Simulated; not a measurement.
**C2H6OSSi: a spread of methods and bases**

How do the results and run time of C2H6OSSi respond when the settings are drawn wide?

The runs use an electronic-structure code, Gaussian basis; the settings change from run to run.

## (1) The relaxed structure

The structure was relaxed beforehand with PBE0-D4 in a triple-zeta def2 set.

SMILES `O/C([SiH3])=C/S`, 11 atoms, charge 0, spin multiplicity 1.

Atoms are counted from 1 here; the program's logs count them from 0.

Bond lengths: O1–C2 1.355 Å, O1–H6 0.965 Å, C2–Si3 1.894 Å, C2–C4 1.338 Å, Si3–H7 1.482 Å, Si3–H8 1.483 Å, Si3–H9 1.485 Å, C4–S5 1.754 Å, C4–H10 1.089 Å, S5–H11 1.347 Å. Angles: C2–O1–H6 109.7°, O1–C2–Si3 114.2°, O1–C2–C4 123.1°, Si3–C2–C4 122.6°, C2–Si3–H7 110.2°, C2–Si3–H8 111.1°, C2–Si3–H9 106.5°, H7–Si3–H8 110.3°, H7–Si3–H9 109.5°, H8–Si3–H9 109.2°, C2–C4–S5 120.0°, C2–C4–H10 121.7°, S5–C4–H10 118.0°, C4–S5–H11 98.8°.

## (2) B2GP-PLYP/aug-cc-pVDZ

Options: charge +1, multiplicity 2, coordinates scaled by 1.05, finite nuclei.

File in.yaml:

```yaml
crystal:
  periodic: [false, false, false]
  atoms:
    - {symbol: O, position_ang: [-0.915766, 1.599337, 0.972507]}
    - {symbol: C, position_ang: [-0.287379, 0.578388, 0.205532]}
    - {symbol: Si, position_ang: [0.884867, -0.632009, 1.261781]}
    - {symbol: C, position_ang: [-0.481572, 0.427553, -1.178046]}
    - {symbol: S, position_ang: [0.510422, -0.806886, -2.118127]}
    - {symbol: H, position_ang: [-1.487162, 2.177816, 0.367208]}
    - {symbol: H, position_ang: [0.407266, -2.106204, 1.114460]}
    - {symbol: H, position_ang: [2.371391, -0.500140, 0.817772]}
    - {symbol: H, position_ang: [0.752993, -0.187929, 2.750993]}
    - {symbol: H, position_ang: [-1.169142, 1.125852, -1.767720]}
    - {symbol: H, position_ang: [-0.517245, -1.735628, -2.404731]}
basis:
  gaussian: {orbitals: aug-cc-pVDZ, nuclear_model: gaussian}
total_charge: 1
magnetization: {spin_polarized: true, initial_magnetization: 1}
hamiltonian: {xc: {name: B2GP-PLYP}}
output: {forces: true}
```

Launch:

```console
dft run in.yaml --threads 4 --pin off --events-out ev --progress --plain --max-ram 10444MiB
```

What it wrote (excerpt; [...] marks lines left out):

```text
Functional definition: B2GP-PLYP
  name "B2GP-PLYP"
  cite "Karton, Tarnopolsky, Lamère, Schatz & Martin, J. Phys. Chem. A 112, 12868 (2008) doi:10.1021/jp801805p"
  cite "Becke, Phys. Rev. A 38, 3098 (1988) doi:10.1103/PhysRevA.38.3098"
  cite "Lee, Yang & Parr, Phys. Rev. B 37, 785 (1988) doi:10.1103/PhysRevB.37.785"
[...]
1759 factors; integrals over basis functions are off by at most 6.1e-4 eV
[...]
mean field -22899.27554341 eV, -841.5328545339 hartree, gradient 2.3e-6 eV, S^2 0.763153; 3 other end points of the search recorded, 0 dependent functions left out
13 core orbitals not correlated: weight in the atoms' cores, before any rotation towards them, 1.000 or more for the frozen orbitals, at most 0.000 for the correlated occupied ones
reference -22899.27570552 eV, -841.5328604912 hartree; 15, 14 occupied and 149, 150 virtual orbitals, 1759 factors
second order -22.48289075 eV of doubles, -0.00000000 eV of singles
[...]
Total energy: -22907.36954619 eV, -841.8303036496 hartree
Atom 0 at    -0.915766     1.599337     0.972507 Å, force     0.685087    -2.025074    -3.471195 eV/Å
Atom 1 at    -0.287379     0.578388     0.205532 Å, force    -0.268696     1.897388     2.522663 eV/Å
Atom 2 at     0.884867    -0.632009     1.261781 Å, force     0.625754    -0.669119     1.374699 eV/Å
Atom 3 at    -0.481572     0.427553    -1.178046 Å, force    -0.333919     0.105277    -1.967224 eV/Å
Atom 4 at     0.510422    -0.806886    -2.118127 Å, force    -1.570238     0.258490     1.368142 eV/Å
Atom 5 at    -1.487162     2.177816     0.367208 Å, force     0.818601    -0.788939     0.973608 eV/Å
Atom 6 at     0.407266    -2.106204     1.114460 Å, force     0.187808     1.286303    -0.117416 eV/Å
Atom 7 at     2.371391    -0.500140     0.817772 Å, force    -1.281998     0.101116     0.016844 eV/Å
Atom 8 at     0.752993    -0.187929     2.750993 Å, force    -0.034049    -0.195716    -1.329223 eV/Å
Atom 9 at    -1.169142     1.125852    -1.767720 Å, force     0.585374    -1.185789     0.752742 eV/Å
Atom 10 at    -0.517245    -1.735628    -2.404731 Å, force     0.586275     1.216063    -0.123640 eV/Å
Dipole moment:    -0.533120     0.262471    -0.401052 e Å
```

Run time: 29 s. Hardware: 4 threads of Arm Neoverse V1, shared host; peak memory 1 GiB.

Largest force 4.077 eV/Å, ⟨S²⟩ 0.763.

## (3) RPBE/ANO-RCC-VTZP

Set apart from the defaults: atoms shaken by 0.08 Å.

File in.yaml:

```yaml
crystal:
  periodic: [false, false, false]
  atoms:
    - {symbol: O, position_ang: [-0.808734, 1.645806, 1.062288]}
    - {symbol: C, position_ang: [-0.159204, 0.536662, 0.205671]}
    - {symbol: Si, position_ang: [0.850181, -0.595344, 1.174102]}
    - {symbol: C, position_ang: [-0.563069, 0.251914, -1.200133]}
    - {symbol: S, position_ang: [0.514110, -0.755034, -2.110445]}
    - {symbol: H, position_ang: [-1.275986, 1.962354, 0.159032]}
    - {symbol: H, position_ang: [0.422773, -1.991491, 1.039959]}
    - {symbol: H, position_ang: [2.282623, -0.563031, 0.893686]}
    - {symbol: H, position_ang: [0.807464, -0.084188, 2.661655]}
    - {symbol: H, position_ang: [-1.094819, 0.991274, -1.686558]}
    - {symbol: H, position_ang: [-0.307226, -1.629491, -2.213628]}
basis:
  gaussian: {orbitals: ANO-RCC-VTZP}
hamiltonian: {xc: {name: RPBE}}
output: {forces: true}
```

Launched as before.

What it wrote (excerpt; [...] marks lines left out):

```text
Functional definition: RPBE
  name "RPBE"
  cite "Hammer, Hansen & Nørskov, Phys. Rev. B 59, 7413 (1999) doi:10.1103/PhysRevB.59.7413"
  cite "Perdew, Burke & Ernzerhof, Phys. Rev. Lett. 77, 3865 (1996) doi:10.1103/PhysRevLett.77.3865"
[...]
1661 factors; their error is unknown
[...]
mean field -22978.74298727 eV, -844.4532292306 hartree, gradient 4.4e-5 eV, S^2 0.000000; 0 other end points of the search recorded, 0 dependent functions left out
[...]
reference -22978.74305784 eV, -844.4532318242 hartree; 28, 28 occupied and 214, 214 virtual orbitals, 1661 factors
Total energy: -22978.74305784 eV, -844.4532318242 hartree
Relativity: scalar
Atom 0 at    -0.808734     1.645806     1.062288 Å, force    -0.103846    -1.564127    -5.693424 eV/Å
Atom 1 at    -0.159204     0.536662     0.205671 Å, force    -2.978282     1.148743    -2.681940 eV/Å
Atom 2 at     0.850181    -0.595344     1.174102 Å, force     1.159252    -0.373913     2.565913 eV/Å
Atom 3 at    -0.563069     0.251914    -1.200133 Å, force     2.529289     1.124722     6.011541 eV/Å
Atom 4 at     0.514110    -0.755034    -2.110445 Å, force     3.865499     3.181342     0.156249 eV/Å
Atom 5 at    -1.275986     1.962354     0.159032 Å, force     0.627691     0.197612     3.149988 eV/Å
Atom 6 at     0.422773    -1.991491     1.039959 Å, force    -0.299383    -0.451399     0.022659 eV/Å
Atom 7 at     2.282623    -0.563031     0.893686 Å, force     0.652668     0.085422    -0.393764 eV/Å
Atom 8 at     0.807464    -0.084188     2.661655 Å, force    -0.222672    -0.471724    -0.967976 eV/Å
Atom 9 at    -1.094819     0.991274    -1.686558 Å, force    -1.679745     1.476057    -1.309921 eV/Å
Atom 10 at    -0.307226    -1.629491    -2.213628 Å, force    -3.550471    -4.352735    -0.859325 eV/Å
Dipole moment:    -0.239178    -0.014601    -0.347322 e Å
```

It took 7 s on 4 threads of Arm Neoverse V1, shared host; peak memory 0.48 GiB.

Largest force 6.618 eV/Å, dipole 2.03 D.

## (4) BLYP/cc-pVTZ-DK

Set apart from the defaults: high accuracy.

File in.yaml:

```yaml
crystal:
  periodic: [false, false, false]
  atoms:
    - {symbol: O, position_ang: [-0.872158, 1.523178, 0.926197]}
    - {symbol: C, position_ang: [-0.273694, 0.550845, 0.195745]}
    - {symbol: Si, position_ang: [0.842731, -0.601913, 1.201697]}
    - {symbol: C, position_ang: [-0.458640, 0.407193, -1.121949]}
    - {symbol: S, position_ang: [0.486116, -0.768463, -2.017264]}
    - {symbol: H, position_ang: [-1.416344, 2.074111, 0.349722]}
    - {symbol: H, position_ang: [0.387873, -2.005909, 1.061391]}
    - {symbol: H, position_ang: [2.258467, -0.476324, 0.778830]}
    - {symbol: H, position_ang: [0.717136, -0.178980, 2.619993]}
    - {symbol: H, position_ang: [-1.113469, 1.072240, -1.683543]}
    - {symbol: H, position_ang: [-0.492614, -1.652979, -2.290220]}
basis:
  gaussian: {orbitals: cc-pVTZ-DK}
hamiltonian: {xc: {name: BLYP}}
accuracy: high
```

Same command.

What it wrote:

```text
Functional definition: BLYP
  name "BLYP"
  cite "Becke, Phys. Rev. A 38, 3098 (1988) doi:10.1103/PhysRevA.38.3098"
  cite "Lee, Yang & Parr, Phys. Rev. B 37, 785 (1988) doi:10.1103/PhysRevB.37.785"
  parameter beta = 0.0042
  parameter a = 0.04918
  parameter b = 0.132
  parameter c = 0.2533
  parameter d = 0.349
  exchange = b88_x(beta = beta)
  correlation = lyp_c(a = a, b = b, c = c, d = d)
4360 factors; integrals over basis functions are off by at most 7.4e-9 eV
mean field evaluation 1: about -22970.2734 eV, gradient 6.8e1 eV
mean field evaluation 2: about -22924.6355 eV, gradient 1.4e2 eV
mean field evaluation 4: about -22978.7229 eV, gradient 2.5e1 eV
mean field evaluation 8: about -22980.2146 eV, gradient 8.7e-1 eV
mean field evaluation 16: about -22980.2096 eV, gradient 2.8e-4 eV
mean field -22980.20957605 eV, -844.5071253742 hartree, gradient 3.8e-8 eV, S^2 0.000000; 0 other end points of the search recorded, 0 dependent functions left out
reference -22980.20963990 eV, -844.5071277207 hartree; 28, 28 occupied and 214, 214 virtual orbitals, 4360 factors
Total energy: -22980.20963990 eV, -844.5071277207 hartree
Relativity: scalar
```

Wall time 14 s (4 threads of Arm Neoverse V1, shared host); peak memory 1.6 GiB.

## (5) CCSD/def2-mTZVPP

Set apart from the defaults: unrestricted orbitals, relativity set to scalar, correlated electrons set to all, 2 DIIS vectors, the search for lower states set to light.

Edit in.yaml of step 4 so:

```diff
@@ -15,4 +15,6 @@
 basis:
-  gaussian: {orbitals: cc-pVTZ-DK}
-hamiltonian: {xc: {name: BLYP}}
-accuracy: high
+  gaussian: {orbitals: def2-mTZVPP}
+magnetization: {spin_polarized: true, initial_magnetization: 0}
+hamiltonian: {xc: {name: HF}, pseudopotentials: {relativity: scalar}}
+correlation: {method: ccsd, electrons: all, diis_vectors: 2}
+scf: {lower_state_search: light}
```

Launched as before.

What it wrote (excerpt; [...] marks lines left out):

```text
Functional definition: HF
  name "HF"
  cite "Fock, Z. Phys. 61, 126 (1930) doi:10.1007/BF01340294"
  parent pbe
[...]
1350 factors; integrals over basis functions are off by at most 1.5e-3 eV
[...]
mean field -22916.45703317 eV, -842.1642626365 hartree, gradient 2.5e-6 eV, S^2 0.000000; 2 other end points of the search recorded, 0 dependent functions left out
reference -22916.45703317 eV, -842.1642626365 hartree; 28, 28 occupied and 118, 118 virtual orbitals, 1350 factors
second order -23.34206780 eV of doubles, -0.00000000 eV of singles
cycle   1  -23.93293319 eV  change   -5.9e-1 eV  update   1.1e-1
[...]
cycle  11  -24.71556659 eV  change    2.2e-5 eV  update   1.6e-5
Total energy: -22941.17259976 eV, -843.0725429557 hartree
Relativity: scalar
```

Wall time 2.4 min (4 threads of Arm Neoverse V1, shared host); peak memory 4.2 GiB.

⟨S²⟩ 0.000, T1 0.010.

## (6) r2SCAN50/cc-pVTZ

Set apart from the defaults: charge -1, multiplicity 2, coordinates scaled by 1.05.

File in.yaml:

```yaml
crystal:
  periodic: [false, false, false]
  atoms:
    - {symbol: O, position_ang: [-0.915766, 1.599337, 0.972507]}
    - {symbol: C, position_ang: [-0.287379, 0.578388, 0.205532]}
    - {symbol: Si, position_ang: [0.884867, -0.632009, 1.261781]}
    - {symbol: C, position_ang: [-0.481572, 0.427553, -1.178046]}
    - {symbol: S, position_ang: [0.510422, -0.806886, -2.118127]}
    - {symbol: H, position_ang: [-1.487162, 2.177816, 0.367208]}
    - {symbol: H, position_ang: [0.407266, -2.106204, 1.114460]}
    - {symbol: H, position_ang: [2.371391, -0.500140, 0.817772]}
    - {symbol: H, position_ang: [0.752993, -0.187929, 2.750993]}
    - {symbol: H, position_ang: [-1.169142, 1.125852, -1.767720]}
    - {symbol: H, position_ang: [-0.517245, -1.735628, -2.404731]}
basis:
  gaussian: {orbitals: cc-pVTZ}
total_charge: -1
magnetization: {spin_polarized: true, initial_magnetization: 1}
hamiltonian: {xc: {name: r2SCAN50}}
output: {forces: true}
```

Same command.

What it wrote (excerpt; [...] marks lines left out):

```text
Functional definition: r2SCAN50
  name "r2SCAN50"
  cite "Bursch, Neugebauer, Ehlert & Grimme, J. Chem. Phys. 156, 134105 (2022) doi:10.1063/5.0086040"
  cite "Furness, Kaplan, Ning, Perdew & Sun, J. Phys. Chem. Lett. 11, 8208 (2020) doi:10.1021/acs.jpclett.0c02405"
  cite "Furness, Kaplan, Ning, Perdew & Sun, J. Phys. Chem. Lett. 11, 9248 (2020) doi:10.1021/acs.jpclett.0c03077"
  parent r2scan
[...]
1581 factors; their error is unknown
[...]
mean field -22926.18088957 eV, -842.5216077683 hartree, gradient 7.6e-5 eV, S^2 0.760019; 2 other end points of the search recorded, 0 dependent functions left out
[...]
reference -22926.18089852 eV, -842.5216080970 hartree; 29, 28 occupied and 213, 214 virtual orbitals, 1581 factors
Total energy: -22926.18089852 eV, -842.5216080970 hartree
Atom 0 at    -0.915766     1.599337     0.972507 Å, force    -1.341210     1.191068    -2.251022 eV/Å
Atom 1 at    -0.287379     0.578388     0.205532 Å, force     1.509154    -1.602440     2.133532 eV/Å
Atom 2 at     0.884867    -0.632009     1.261781 Å, force    -1.957347     1.834663    -1.353428 eV/Å
Atom 3 at    -0.481572     0.427553    -1.178046 Å, force    -0.077019     0.199118    -1.717808 eV/Å
Atom 4 at     0.510422    -0.806886    -2.118127 Å, force    -2.524486     1.100874     0.817270 eV/Å
Atom 5 at    -1.487162     2.177816     0.367208 Å, force     1.805915    -1.901816     1.448627 eV/Å
Atom 6 at     0.407266    -2.106204     1.114460 Å, force     0.740009     0.782980     0.287747 eV/Å
Atom 7 at     2.371391    -0.500140     0.817772 Å, force    -0.785523    -0.441742     0.450281 eV/Å
Atom 8 at     0.752993    -0.187929     2.750993 Å, force     0.238515    -0.453508    -1.004480 eV/Å
Atom 9 at    -1.169142     1.125852    -1.767720 Å, force     1.337451    -1.200489     0.887684 eV/Å
Atom 10 at    -0.517245    -1.735628    -2.404731 Å, force     1.054541     0.491292     0.301596 eV/Å
Dipole moment:    -0.197107     0.086387    -0.058408 e Å
```

Run time: 17 s. Hardware: 4 threads of Arm Neoverse V1, shared host; peak memory 0.96 GiB.

Largest force 3.066 eV/Å, ⟨S²⟩ 0.760.

(Part 1 of 2 ends here.)
